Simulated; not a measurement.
**BaMnO3 (P6_3/mmc): magnetic orders compared**

Aim: compare the state of BaMnO3 (P6_3/mmc) with parallel moments with one other state at the same geometry.

Computed with an electronic-structure code (DFT PBE+U (U_eff = 3.9 eV on Mn 3d), scalar-relativistic, plane waves, PAW, unless a step's input says otherwise).

### Step 1. The starting structure

The structure is hexagonal, space group P6_3/mmc (No. 194). Conventional cell: a = 5.752 Å, b = 5.752 Å, c = 4.978 Å, α = 90.00°, β = 90.00°, γ = 120.00°. Around Ba (site symmetry -6m2) lie 12 O at 2.88 to 3.10 Å. Around Mn (site symmetry -3m) lie 6 O at 1.93 Å. O (site symmetry mm2) is surrounded by 2 Mn at 1.93 Å.

Coordinates:

```
CELL_PARAMETERS angstrom
5.75248 0.00000 0.00000
-2.87624 4.98179 0.00000
0.00000 0.00000 4.97804
ATOMIC_POSITIONS crystal
Ba 0.33333 0.66667 0.75000
Ba 0.66667 0.33333 0.25000
Mn 0.00000 0.00000 0.00000
Mn 0.00000 0.00000 0.50000
O 0.14822 0.29644 0.25000
O 0.85178 0.14822 0.75000
O 0.70356 0.85178 0.25000
O 0.85178 0.70356 0.75000
O 0.14822 0.85178 0.25000
O 0.29644 0.14822 0.75000
```

An earlier run at PBE+U (U_eff = 3.9 eV on Mn 3d) left this cell at 14.266 Å³/atom and 0.00 GPa (4×4×4 mesh).

### Step 2. Coarse mesh, to find the state of the open shells

Input file input.yaml:

```yaml
crystal:
  lattice:
    - [5.7524805747, 0.0, 0.0]
    - [-2.8762402873, 4.9817943125, 0.0]
    - [0.0, 0.0, 4.9780408168]
  atoms:
    - { symbol: Ba, position: [0.3333333333, 0.6666666667, 0.75] }
    - { symbol: Ba, position: [0.6666666667, 0.3333333333, 0.25] }
    - { symbol: Mn, position: [0.0, 0.0, 0.0], spin: 3.0 }
    - { symbol: Mn, position: [0.0, 0.0, 0.5], spin: -3.0 }
    - { symbol: O, position: [0.1482190543, 0.2964381085, 0.25] }
    - { symbol: O, position: [0.8517809457, 0.1482190543, 0.75] }
    - { symbol: O, position: [0.7035618915, 0.8517809457, 0.25] }
    - { symbol: O, position: [0.8517809457, 0.7035618915, 0.75] }
    - { symbol: O, position: [0.1482190543, 0.8517809457, 0.25] }
    - { symbol: O, position: [0.2964381085, 0.1482190543, 0.75] }
basis:
  ecutwfc: 420
  ecutrho_ratio: 4
kpoints:
  mp_grid: { grid: [3, 3, 3] }
hamiltonian:
  xc: pbe
  hubbard: { sites: [{ species: Mn, l: d, u_eff: 3.9 }] }
scf:
  occupations: { method: gaussian, width: 0.05 }
output:
  forces: true
  stress: true
  eigenvalues: true
  populations: true
  hubbard: { sites: [{ species: Mn, l: d }] }
magnetization:
  spin_polarized: true
```

On the command line:

```
$ dft run input.yaml --threads 8 --pin off --max-ram 22528MiB --backend cpu --events-out ev --progress --plain --runs-dir out
```

Output:

```text
Warning: RAYON_NUM_THREADS=8 ignored (pool sized by the plan → 8); use --threads N
Ba: projections on atomic orbitals take those of the free atom [Kr 4d10] 5s2 5p6 6s2, of charge +0.00 (hamiltonian.pseudopotentials.projection_atoms); the dataset's partial waves leave at most 9.7e-6 of an orbital's norm unspanned inside its sphere
Mn: projections on atomic orbitals take those of the free atom [Ne] 3s2 3p6 3d5 4s2, of charge +0.00 (hamiltonian.pseudopotentials.projection_atoms); the dataset's partial waves leave at most 9.0e-7 of an orbital's norm unspanned inside its sphere
O: projections on atomic orbitals take those of the free atom [He] 2s2 2p4, of charge +0.00 (hamiltonian.pseudopotentials.projection_atoms); the dataset's partial waves leave at most 1.9e-8 of an orbital's norm unspanned inside its sphere
Engine: dft, aarch64-unknown-linux-gnu
Pseudopotentials: kind: paw
Pseudopotential: Ba, paw, valence charge 10, recommended cutoff 420 eV (normal), Ba.paw
Pseudopotential: Mn, paw, valence charge 15, recommended cutoff 420 eV (normal), Mn.paw
Pseudopotential: O, paw, valence charge 6, recommended cutoff 420 eV (normal), O.paw
Functional definition: PBE
  parameter kappa = 0.804
  parameter beta = 0.06672455060314922
  exchange = pbe_x(kappa = kappa, mu = beta*pi^2/3)
  correlation = pbe_c(beta = beta)
Crystal: 10 atoms, lattice volume = 142.659 Å³
Basis set: ecut = 420 eV, 2813 PW (Γ), exchange–correlation on 80×80×72 points (8 copies of the dense FFT grid, shifted against one another)
Bands: 56, of which v1, the nominal top of the filled ones, is band 43 counted from 1 (42 counted from 0)
Symmetry: 12 space group operations
Space group: P-3m1 (ITA 164), of the structure as read, at distance tolerance 5.2e-5 Å
Magnetic group: BNS 194.269 (UNI 1499), of the structure as read, at distance tolerance 5.2e-5 Å
k-points: 7 of 27
Non-local potential: Ba, projectors of the file, l = 0: 3, l = 1: 2, l = 2: 2, l = 3: 2
Non-local potential: Mn, projectors of the file, l = 0: 3, l = 1: 2, l = 2: 3, l = 3: 1
Non-local potential: O, projectors of the file, l = 0: 2, l = 1: 2, l = 2: 1
PAW form: soft (Blöchl's): semilocal exchange-correlation on the pseudo side does not see the compensation charge
PAW one-centre angular grid: Ba, 194 points (default); XC on 64 Gauss nodes
PAW one-centre angular grid: Mn, 590 points (default); XC on 64 Gauss nodes
PAW one-centre angular grid: O, 110 points (default); XC on 64 Gauss nodes
Initial density: superposition of atomic densities (chi_scale 0.1, normalization cell, long waves kept (reshape's long-wave potential 0.01 eV rms))
Starting moments: Σ|m| = 6 μB on 2 of 10 sites
Starting magnetic order: altermagnet, g-wave, bulk spin-momentum locking; spin-degenerate planes through Γ normal to [0 0 1], [1 -1 0], [1 2 0], [2 1 0] of the run's lattice
Initial wavefunctions: pseudopotential atomic-orbital guess
Functional: x = pbe(κ = 0.804, μ = 0.2195149727645171), c = pbe(β = 0.06672455060314922)
SCF iter   1: F=—  HF=-23104.393499 eV  |F-HF|=—  |Δ(HF+E_count)|=         —  Δρ=6.23e-2 (↑6.23e-2 ↓6.23e-2)  dr2=1.86e1  dr2_m=7.75e-1  M=0.000 μB ∫|m|=6.996 μB  β_m=1.00  ethr=3.10e-3  ⟨swp⟩=6.9  Hψ=3168  notcnv=0  defer=12
preconditioner: auto → Resta (q_TF=auto, 2.508 Å⁻¹)  ε∞=6.4  [insulator: Δε(μ)=0.980 eV  Ē_g=10.887 eV  σ=0.050 eV  W_gap=1.00  n_scr=26 (ndim 8)  ℏωp=25.3 eV  f_vac=0.000  D(μ)=0.00/eV (n_scr^D=0)  ε∞_Penn≈6.4]
spin=Collinear: Resta preconditioning applied to the charge; magnetization (m = ρ↑ − ρ↓) channel mixes plain (no charge-response kernel on spin).
SCF iter   2: F=—  HF=-23103.253771 eV  |F-HF|=—  |Δ(HF+E_count)|=    1.14e0  Δρ=2.72e-2 (↑2.72e-2 ↓2.72e-2)  dr2=3.27e0  dr2_m=1.05e-1  M=0.000 μB ∫|m|=7.158 μB  β_m=1.00  ethr=3.10e-3  ⟨swp⟩=3.3  Hψ=1656  notcnv=0  defer=112
SCF iter   3: F=—  HF=-23103.528938 eV  |F-HF|=—  |Δ(HF+E_count)|=   2.75e-1  Δρ=1.42e-2 (↑1.42e-2 ↓1.42e-2)  dr2=1.06e0  dr2_m=6.87e-3  M=0.000 μB ∫|m|=7.229 μB  β_m=1.00  ethr=3.10e-3  ⟨swp⟩=2.3  Hψ=996  notcnv=0  defer=106
SCF iter   4: F=—  HF=-23103.936771 eV  |F-HF|=—  |Δ(HF+E_count)|=   4.08e-1  Δρ=1.48e-2 (↑1.48e-2 ↓1.48e-2)  dr2=1.08e0  dr2_m=1.32e-2  M=0.000 μB ∫|m|=7.265 μB  β_m=1.00  ethr=1.23e-3  ⟨swp⟩=3.3  Hψ=1416  notcnv=0  defer=106
SCF iter   5: F=—  HF=-23103.994742 eV  |F-HF|=—  |Δ(HF+E_count)|=   5.80e-2  Δρ=8.79e-3 (↑8.79e-3 ↓8.79e-3)  dr2=3.99e-1  dr2_m=6.83e-3  M=0.000 μB ∫|m|=7.135 μB  β_m=0.30  ethr=1.23e-3  ⟨swp⟩=3.0  Hψ=1683  notcnv=0  defer=90
SCF iter   6: F=—  HF=-23104.055523 eV  |F-HF|=—  |Δ(HF+E_count)|=   6.08e-2  Δρ=1.80e-3 (↑1.80e-3 ↓1.80e-3)  dr2=5.23e-3  dr2_m=2.13e-3  M=0.000 μB ∫|m|=7.115 μB  β_m=0.30  ethr=4.64e-4  ⟨swp⟩=2.9  Hψ=1072  notcnv=0  defer=90
Mixer restart at iter 6: flushing history
spin-set hold released at iteration 6 (site moments contracting): the magnetisation degrees of freedom join the quasi-Newton model from the next iteration; the mixer history was flushed
SCF iter   7: F=—  HF=-23104.109360 eV  |F-HF|=—  |Δ(HF+E_count)|=   5.38e-2  Δρ=1.70e-3 (↑1.70e-3 ↓1.70e-3)  dr2=3.50e-3  dr2_m=2.62e-3  M=0.000 μB ∫|m|=7.077 μB  β_m=0.65  ethr=6.09e-6  ⟨swp⟩=2.1  Hψ=1478  notcnv=0  defer=86
SCF iter   8: F=—  HF=-23104.178376 eV  |F-HF|=—  |Δ(HF+E_count)|=   6.90e-2  Δρ=1.49e-3 (↑1.46e-3 ↓1.49e-3)  dr2=1.14e-3  dr2_m=2.50e-3  M=0.000 μB ∫|m|=6.933 μB  β_m=0.82  ethr=4.07e-6  ⟨swp⟩=2.6  Hψ=1439  notcnv=0  defer=86
SCF iter   9: F=—  HF=-23104.181862 eV  |F-HF|=—  |Δ(HF+E_count)|=   3.49e-3  Δρ=1.67e-3 (↑1.67e-3 ↓1.61e-3)  dr2=8.09e-3  dr2_m=1.56e-3  M=0.000 μB ∫|m|=6.887 μB  β_m=0.91  ethr=1.32e-6  ⟨swp⟩=2.1  Hψ=1554  notcnv=0  defer=82
SCF iter  10: F=—  HF=-23104.182503 eV  |F-HF|=—  |Δ(HF+E_count)|=   6.41e-4  Δρ=4.89e-4 (↑4.89e-4 ↓4.89e-4)  dr2=1.31e-3  dr2_m=4.28e-6  M=0.000 μB ∫|m|=6.826 μB  β_m=0.77  ethr=1.32e-6  ⟨swp⟩=2.1  Hψ=1434  notcnv=0  defer=82
SCF iter  11: F=—  HF=-23104.182269 eV  |F-HF|=—  |Δ(HF+E_count)|=   2.34e-4  Δρ=1.02e-4 (↑9.05e-5 ↓1.02e-4)  dr2=5.59e-5  dr2_m=1.80e-6  M=0.000 μB ∫|m|=6.822 μB  β_m=0.77  ethr=1.32e-6  ⟨swp⟩=2.0  Hψ=1378  notcnv=0  defer=84
SCF iter  12: F=—  HF=-23104.182263 eV  |F-HF|=—  |Δ(HF+E_count)|=   6.55e-6  Δρ=3.86e-5 (↑3.86e-5 ↓3.30e-5)  dr2=6.01e-6  dr2_m=1.09e-7  M=0.000 μB ∫|m|=6.821 μB  β_m=0.83  ethr=6.50e-8  ⟨swp⟩=2.1  Hψ=1218  notcnv=0  defer=84
SCF iter  13: F=—  HF=-23104.182265 eV  |F-HF|=—  |Δ(HF+E_count)|=   1.94e-6  Δρ=5.51e-5 (↑4.88e-5 ↓5.51e-5)  dr2=1.38e-5  dr2_m=1.18e-7  M=0.000 μB ∫|m|=6.821 μB  β_m=0.62  ethr=6.99e-9  ⟨swp⟩=2.1  Hψ=1269  notcnv=0  defer=84
SCF iter  14: F=—  HF=-23104.182263 eV  |F-HF|=—  |Δ(HF+E_count)|=   1.75e-6  Δρ=1.91e-5 (↑1.29e-5 ↓1.91e-5)  dr2=1.31e-6  dr2_m=1.59e-8  M=0.000 μB ∫|m|=6.821 μB  β_m=0.80  ethr=6.99e-9  ⟨swp⟩=2.2  Hψ=1093  notcnv=0  defer=84
SCF iter  15: F=-23104.182263 eV  HF=-23104.182263 eV  |F-HF|=2.12e-8  |Δ(HF+E_count)|=   1.46e-7  Δρ=2.44e-6 (↑2.35e-6 ↓2.44e-6)  dr2=3.09e-8  dr2_m=3.80e-10  M=0.000 μB ∫|m|=6.821 μB  ethr=1.16e-10  ⟨swp⟩=12.1  Hψ=4234  notcnv=0
SCF 1 converged in 15 iterations: F = -23104.182263 eV  dr2 = 3.09e-8
SCF converged after 15 iterations
Magnetization: 0.0000 μB (43.0000 up, 43.0000 down)
Absolute magnetization: 6.8602 μB (∫|ρ↑−ρ↓|, with the PAW one-centre terms)
Spin contamination: 3.1279 ħ² per cell (⟨S²⟩ above its minimum at these occupations)
Per-site moments (μB) at R_I (Å): [(8.183522744842604e-8, 1.188869244584645), (8.183522753058599e-8, 1.1888692445846452), (2.6607260488528874, 0.7966404827781343), (-2.6607239397148246, 0.7966404827781343), (8.253497428465865e-7, 0.7966404827781343), (8.253497428845709e-7, 0.7966404827781345), (8.253497430124807e-7, 0.7966404827781343), (8.253497428846529e-7, 0.7966404827781344), (8.253497429010533e-7, 0.7966404827781345), (8.253497429820629e-7, 0.7966404827781344)]
Free energy (F): -23104.182263 eV
Harris-Foulkes:  -23104.182263 eV  (|F-HF|=2.12e-8)
Internal energy: -23104.182263 eV  (E = F + TS)
E sigma→0 (E₀):  -23104.182263 eV
Fermi energy:    9.880726 eV
--- Per-component energies (eV) ---
  E_band       = -680.862775
  E_kinetic    = 1985.359755
  E_local      = -9294.134641  (includes V_loc(G=0)·N_el)
  E_nonlocal   = 876.133804
  E_hartree    = 3876.913294
  E_xc         = -1009.329562
  E_vxc        = -1131.109640  (∫ρ·V_xc dr)
  E_hubbard    = 5.054924  (on-site DFT+U / exact-exchange correction)
  E_vhub       = -9.748888  (the Hubbard potential's part of the band-sum identity)
  E_paw        = -13988.105466  (= ΣΔE_a)
  E_vpaw       = -861.197912  (= ΣTr[D̂ρ^β])
  E_aug_tail   = 0.014511  (compensation charges beyond the density's cutoff)
  E_ewald      = -5556.088881
  E_smearing   = -0.000000  (= −TS)
  E_closure    = 0.000000  (closes the sum)
  Σ components = -23104.182263   (vs F -23104.182263, Δ=0.00e0)
--- Forces (eV/Å), atoms counted from 1 ---
  atom   1  Ba     0.00000000    -0.00000000     0.00004133
  atom   2  Ba    -0.00000000     0.00000000    -0.00004133
  atom   3  Mn    -0.00000000     0.00000000     0.00000000
  atom   4  Mn     0.00000000    -0.00000000     0.00000000
  atom   5  O      0.00000000     0.00845300     0.00000839
  atom   6  O     -0.00732051     0.00422650    -0.00000839
  atom   7  O     -0.00732051    -0.00422650     0.00000839
  atom   8  O     -0.00000000    -0.00845300    -0.00000839
  atom   9  O      0.00732051    -0.00422650     0.00000839
  atom  10  O      0.00732051     0.00422650    -0.00000839
  max |Σ_I F_I| component: 9.54e-18 eV/Å
--- Stress (GPa, compression-positive) ---
        0.062626       0.000000       0.000000
       -0.000000       0.062626       0.000000
        0.000000       0.000000      -2.332257
  P = ⅓ Tr σ = -0.7357 GPa (-7.357 kbar)
--- Band table (eV; the first three rows and the last of 14) ---
  k-point 0 ↑: bands = ["-72.5189", "-69.1192", "-41.2850", "-41.1853", "-41.1853", "-38.0297", "-37.8222", "-37.8222", "-16.6872", "-16.5538", "-8.8485", "-7.7804", "-7.6172", "-7.6172", "-7.5403", "-7.5403", "-2.2159", "-2.2159", "-2.1507", "-1.7176", "-1.7176", "-1.6395", "2.5996", "3.7163", "3.7163", "4.5630", "4.8651", "4.8651", "5.2637", "6.1070", "6.1070", "6.3204", "6.3204", "6.6294", "6.8093", "6.8093", "7.8297", "7.8297", "7.9238", "8.0829", "8.3853", "8.3853", "8.7018", "11.0924", "11.0924", "12.2255", "12.4742", "12.4742", "13.1800", "13.1800", "14.7034", "14.8721", "14.8721", "15.1287", "15.3755", "15.3755"]
[... 3 lines left out ...]
Occupation matrices written to <dir>
--- Löwdin populations: 10 sites ---
  site symbol       q [e]    m [muB]
     0     Ba      8.2476     0.0000
     1     Ba      8.2476     0.0000
     2     Mn     13.6616     2.9979
     3     Mn     13.6616    -2.9980
     4      O      6.9073     0.0000
     5      O      6.9073     0.0000
     6      O      6.9073     0.0000
     7      O      6.9073     0.0000
     8      O      6.9073     0.0000
     9      O      6.9073     0.0000
  spilling = 0.008579 (of n_electrons = 86.000000)
--- Occupation matrices: 2 shells (run DFT+U table (all-electron-ortho-atomic); ε = 2.92e-3) ---
  Mn2 d_3D: site group D3d (-3m)
  Mn2 d_3D up     Tr n = 4.0509  λ = 0.538 0.538 0.984 0.995 0.995  [2× xz 0.35 Eg(1.00) | z2 1.00 A1g(1.00) | 2× x2-y2 0.35 Eg(1.00)]
  Mn2 d_3D dn     Tr n = 1.0411  λ = 0.121 0.121 0.136 0.331 0.331  [2× x2-y2 0.38 Eg(1.00) | z2 1.00 A1g(1.00) | 2× xz 0.38 Eg(1.00)]
  Mn3 d_3D: site group D3d (-3m)
  Mn3 d_3D up     Tr n = 1.0411  λ = 0.121 0.121 0.136 0.331 0.331  [2× x2-y2 0.38 Eg(1.00) | z2 1.00 A1g(1.00) | 2× xz 0.38 Eg(1.00)]
  Mn3 d_3D dn     Tr n = 4.0509  λ = 0.538 0.538 0.984 0.995 0.995  [2× xz 0.35 Eg(1.00) | z2 1.00 A1g(1.00) | 2× x2-y2 0.35 Eg(1.00)]
  Tr n, λ and their labels are of the run-group-symmetrised matrices; stabiliser: 24 of 48 elements of G0×{1,Θ} (closed), max defect 1.9e-5 at τ = 6.2e-4
```

Wall time 2.9 s (8 threads of Arm Neoverse V1, shared host); peak memory 0.62 GiB.

Read off: volume 14.266 Å³/atom, pressure -0.74 GPa, gap on the mesh 2.36 eV, moments in the atoms' spheres Mn 2.66, -2.66 μB.

(Continued in part 2 of 3.)
